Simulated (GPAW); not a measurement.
# TiTeS (P3m1) in GPAW: equation of state

Aim: energy against volume of TiTeS in PBEsol, for its equilibrium volume and stiffness.

Everything below comes from runs of GPAW 26.7.0. Logs are shortened: lines on timing, memory, paths and dates and some standing lists are left out, and cuts for length are marked. The log counts tension as positive stress, the text compression.

## Step 1: The structure

The structure is trigonal, space group P3m1 (No. 156). Conventional cell: a = 3.604 Å, b = 3.604 Å, c = 6.526 Å, α = 90.00°, β = 90.00°, γ = 120.00°. Around Te (site symmetry 3m) lie 3 Ti at 2.80 Å. Ti (site symmetry 3m) has 3 S at 2.41 Å as nearest neighbours. S (site symmetry 3m) has 3 Ti at 2.41 Å as nearest neighbours.

The cell comes from a database or a generator and needn't be the stable form of this composition.

## Step 2: Equation of state, PBEsol

run.py

```python
from ase import Atoms
from ase.eos import EquationOfState
from ase.io import Trajectory
from ase.units import GPa
from gpaw import GPAW, PW, setup_paths

setup_paths.insert(0, '.')

atoms = Atoms(['Te', 'Ti', 'S'],
              cell=[[3.6035012298, 0.0, 0.0],
                    [-1.8017506149, 3.1207236076, 0.0],
                    [0.0, 0.0, 6.5255863808]],
              scaled_positions=[[0.0, 0.0, 0.7470097],
                                [0.3333333333, 0.6666666667, 0.03326523],
                                [0.6666666667, 0.3333333333, 0.21972407]],
              pbc=True)

traj = Trajectory('eos.traj', 'w')
volumes, energies = [], []
for x in [0.94, 0.96, 0.98, 1.0, 1.02, 1.04, 1.06]:
    a = atoms.copy()
    a.set_cell(atoms.cell * x**(1 / 3), scale_atoms=True)
    calc = GPAW(mode=PW(600),
                xc='PBEsol',
                kpts={'size': (9, 9, 4), 'gamma': True},
                occupations={'name': 'fermi-dirac', 'width': 0.05},
                nbands=24,
                convergence={'density': 1e-05, 'energy': 1e-05},
                maxiter=150,
                txt=f'eos-{x:.2f}.txt')
    a.calc = calc
    energies.append(a.get_potential_energy(force_consistent=True))
    volumes.append(a.get_volume())
    p = -a.get_stress()[:3].mean() / GPa
    calc.write(f'eos-{x:.2f}.gpw')
    traj.write(a)
    print(f'{x:.2f} {volumes[-1]:10.4f} A^3 {energies[-1]:14.6f} eV {p:9.3f} GPa', flush=True)

v0, e0, B = EquationOfState(volumes, energies, eos='birchmurnaghan').fit()
print(f'V0 = {v0:.4f} A^3, E0 = {e0:.6f} eV, B0 = {B / GPa:.2f} GPa')
```

Potentials or basis: PAW data sets generated in the run's folder for this functional, pw.

On the command line:

```bash
$ gpaw-setup -f PBEsol S Te Ti
$ OMP_NUM_THREADS=1 python run.py
```

Output:

```text
__  _  _
 | _ |_)|_||  |
 |__||  | ||/\| - 26.7.0

Input parameters:
  mode=PW(ecut=600.0),
  convergence={'density': 1e-05, 'energy': 1e-05},
  kpts=MonkhorstPack(size=(9, 9, 4), gamma=True),
  maxiter=150,
  nbands=24,
  occupations=Occupations(name='fermi-dirac', width=0.05),
  xc=XC(name='PBEsol')

Diagonalizing LCAO Hamiltonian
Converting LCAO to pw mode

       Te

            S
         Ti

Atoms  # Å, Bohr magnetons
|   | symbol |         x |        y |        z |    initial magnetic moments |
|---|--------|-----------|----------|----------|-----------------------------|
| 0 |     Te |  0.000000 | 0.000000 | 4.808794 | ( 0.0000,  0.0000,  0.0000) |
| 1 |     Ti | -0.000000 | 2.052364 | 0.214141 | ( 0.0000,  0.0000,  0.0000) |
| 2 |      S |  1.777400 | 1.026182 | 1.414450 | ( 0.0000,  0.0000,  0.0000) |

Unit cell  # Å
| periodic |         x |        y |        z |  lengths |     angles |
|----------|-----------|----------|----------|----------|------------|
|      yes |  3.554799 | 0.000000 | 0.000000 | 3.554799 |  90.000000 |
|      yes | -1.777400 | 3.078546 | 0.000000 | 3.554799 |  90.000000 |
|      yes |  0.000000 | 0.000000 | 6.437392 | 6.437392 | 120.000000 |

Number of symmetries: 6
Symmetry operations  # r_c * U_cc + t_c -> r_c
|   | kind |            matrix            |
|---|------|------------------------------|
| 0 |  σ   |  1, 1, 0,  0,-1, 0,  0, 0, 1 |
| 1 |  E   |  1, 0, 0,  0, 1, 0,  0, 0, 1 |
| 2 |  C3  |  0, 1, 0, -1,-1, 0,  0, 0, 1 |
| 3 |  σ   |  0,-1, 0, -1, 0, 0,  0, 0, 1 |
| 4 |  σ   | -1, 0, 0,  1, 1, 0,  0, 0, 1 |
| 5 |  C3  | -1,-1, 0,  1, 0, 0,  0, 0, 1 |

BZ-sampling:
  Number of BZ points: 324
  Number of IBZ points: 43

  Monkhorst-Pack size: [9, 9, 4]
  Monkhorst-Pack shift: [0.0, 0.0, 0.125]

K-points  # in reciprocal-cell coordinates
|     |                                coordinates |     weight |
|-----|--------------------------------------------|------------|
|   0 | (  0.00000000,   0.00000000,   0.00000000) | 0.00308642 |
|   1 | (  0.00000000,   0.00000000,   0.25000000) | 0.00617284 |
|   2 | (  0.00000000,   0.00000000,   0.50000000) | 0.00308642 |
|   3 | (  0.11111111,   0.00000000,  -0.25000000) | 0.01851852 |
|   4 | (  0.11111111,   0.00000000,   0.00000000) | 0.01851852 |
|   5 | (  0.11111111,   0.00000000,   0.25000000) | 0.01851852 |
|   6 | (  0.11111111,   0.00000000,   0.50000000) | 0.01851852 |
|   7 | (  0.22222222,  -0.11111111,   0.00000000) | 0.01851852 |
|   8 | (  0.22222222,  -0.11111111,   0.25000000) | 0.03703704 |
|   9 | (  0.22222222,  -0.11111111,   0.50000000) | 0.01851852 |
| ... |                                            |            |
|  42 | (  0.44444444,   0.44444444,   0.50000000) | 0.01851852 |

Plane wave coefficients: 2370
Cutoff: 600.0 eV

Spin-components: 1 (collinear spins)
Bands:           24
Projectors:      16
Spin-degeneracy: 2
Datatype:        complex128

Parallelization:
  kpt:    1
  domain: 1
  band:   1

Density:
  Valence electrons: 24.0
  Components: 1
  Grid points: [21 21 40]
  Charge: 0.0  # |e|

Potential:
  Grid points: [21 21 40]

species:
  Te:
    name:    Tellurium
    Z:       52.0
    valence: 6
    core:    46
    charge:  0.0  # [|e|]
    compensation charges:
      type: gauss
      rc: 0.36  # [Å]
      lmax: 2
    cutoffs:
      filter: 2.09  # [Å]
      core: 3.17  # [Å]
    projectors
    | kind |    occ | energy [eV] | rcut [Å] |
    |------|--------|-------------|----------|
    |   5s |  2.000 |     -15.132 |    1.180 |
    |   5p |  4.000 |      -5.970 |    1.196 |
    |    s |        |      12.080 |    1.180 |
    |    p |        |      21.241 |    1.196 |
    |    d |        |       0.000 |    1.238 |

    Using partial waves for Te as LCAO basis

  Ti:
    name:    Titanium
    Z:       22.0
    valence: 12
    core:    10
    charge:  0.0  # [|e|]
    compensation charges:
      type: gauss
      rc: 0.38  # [Å]
      lmax: 2
    cutoffs:
      filter: 2.23  # [Å]
      core: 1.02  # [Å]
    projectors
    | kind |    occ | energy [eV] | rcut [Å] |
    |------|--------|-------------|----------|
    |   3s |  2.000 |     -62.441 |    1.270 |
    |   4s |  2.000 |      -4.477 |    1.270 |
    |   3p |  6.000 |     -38.776 |    1.058 |
    |   4p |  0.000 |      -1.449 |    1.058 |
    |   3d |  2.000 |      -4.275 |    1.058 |
    |    d |        |      22.937 |    1.058 |

    Using partial waves for Ti as LCAO basis

  S:
    name:    Sulfur
    Z:       16.0
    valence: 6
    core:    10
    charge:  0.0  # [|e|]
    compensation charges:
      type: gauss
      rc: 0.24  # [Å]
      lmax: 2
    cutoffs:
      filter: 1.77  # [Å]
      core: 1.66  # [Å]
    projectors
    | kind |    occ | energy [eV] | rcut [Å] |
    |------|--------|-------------|----------|
    |   3s |  2.000 |     -17.192 |    0.974 |
    |   3p |  4.000 |      -6.978 |    0.979 |
    |    s |        |      10.020 |    0.974 |
    |    p |        |      20.234 |    0.979 |
    |    d |        |       0.000 |    0.900 |

    Using partial waves for S as LCAO basis

Reference energy: -218749.855556  # eV

eigensolver:
  PPCG
  Converge bands: occupied
  niter=2

density mixing:
  MSR1-Mixer
  Pratt-step length: 0.05
  Maximum mixing coefficient: 0.75
  Old densities: 10
  SVD Regularization: 0.005
  Good broyden scale: 1.0
  Trust region scale: 1.0
  Backstep threshold: 4.0
  History deletion threshold: 6.0
  Fourier metric: weight=20.0, sigma=0.015

occupation numbers:
  Fermi-Dirac:
    width: 0.0500  # eV

poisson solver:
  ecut: 4800.0  # eV

xc functional:
  name: PBEsol with 2 nearest neighbor stencil

convergence criteria:
- Maximum integral of absolute [dens]ity change: 1e-05 electrons / valence electron
- Maximum [total energy] change in last 3 cyles: 1e-05 eV / valence electron
- Maximum integral of absolute [eigenst]ate change: 4e-08 eV^2 / valence electron
maximum number of iterations: 150

SCF iterations
|iter     | |      energy | eigst |  dens |
|---------|-|-------------|-------|-------|
|iter:   1| |  -18.722547 | +0.16 |       |
|iter:   2| |  -18.621162 | -1.97 | -1.14 |
|iter:   3| |  -18.270896 | -1.61 | -1.19 |
|iter:   4| |  -18.269652 | -2.98 | -1.69 |
|iter:   5| |  -18.278193 | -3.20 | -1.98 |
|iter:   6| |  -18.268800 | -3.38 | -1.96 |
|iter:   7| |  -18.266811 | -4.29 | -2.33 |
|iter:   8| |  -18.266802 | -5.37 | -3.03 |
|iter:   9| |  -18.266803c| -6.40 | -3.59 |
|iter:  10| |  -18.266803c| -7.74c| -4.28 |
|iter:  11| |  -18.266803c| -8.22c| -4.99 |
|iter:  12| |  -18.266803c| -8.71c| -5.69c|

Converged in 12 steps
Energy contributions relative to reference atoms: (reference = -218749.855556)

Energy contributions:
  Kinetic:          23.586675
  Coulomb:         -24.402003
  Zero:              0.240085
  External:          0.000000
  Xc:              -17.687044
  Entropy:          -0.009033
  Spinorbit:         0.000000
  ----------------------------
  Free energy:     -18.271320
  Extrapolated:    -18.266803

dipole moment: (-8.307965, -12.750800, -15.198463)  # |e|*Ang

Fermi level: 6.203
Eigenvalues  # (at kpt = [0.000, 0.000, 0.000])
| band index |      eig [eV] | occ [0-2] |
|------------|---------------|-----------|
|          0 |       -51.146 |     2.000 |
|        ... |               |           |
|          2 |       -27.514 |     2.000 |
|          3 |       -27.491 |     2.000 |
|          4 |        -7.508 |     2.000 |
|          5 |        -5.679 |     2.000 |
|          6 |         0.755 |     2.000 |
|          7 |         3.019 |     2.000 |
[... 8 lines left out ...]
|         16 |         9.794 |     0.000 |
|         17 |        10.848 |     0.000 |
|        ... |               |           |
|         23 |        17.331 |     0.000 |

No gap
No difference between direct/indirect transitions

Stress tensor  # eV/Ang^3
|        x |         y |         z |
|----------|-----------|-----------|
| 0.002134 | -0.000000 |  0.000000 |
| 0.000000 |  0.002134 |  0.000000 |
| 0.000000 |  0.000000 | -0.007486 |

# Writing to eos-0.96.gpw (mode='')
```

Wall time 5 min (1 thread of Arm Neoverse V2, shared host); peak memory 0.45 GiB.

What came out:

```
Equilibrium volume                        : 23.61 Å³/atom
Bulk modulus at fixed shape and positions : 78 GPa
Pressure derivative of the bulk modulus   : 4.0
```

Energy against volume, from the lowest point:
| volume (Å³/atom) | energy (meV/atom) |
| --- | --- |
| 22.994 | 3.92 |
| 23.483 | 0.00 |
| 23.972 | 1.15 |
| 24.461 | 6.91 |
| 24.950 | 16.82 |
| 25.440 | 30.43 |
| 25.929 | 47.43 |

Caveat: the cell was scaled at fixed shape and fractional positions, which overstates the stiffness of a crystal with free parameters, most of all of layers and chains; this functional lacks dispersion, which binds the layers, so the pressure and a relaxed spacing across them are unreliable. The run has no spin-orbit coupling, so splittings on Te are missing.
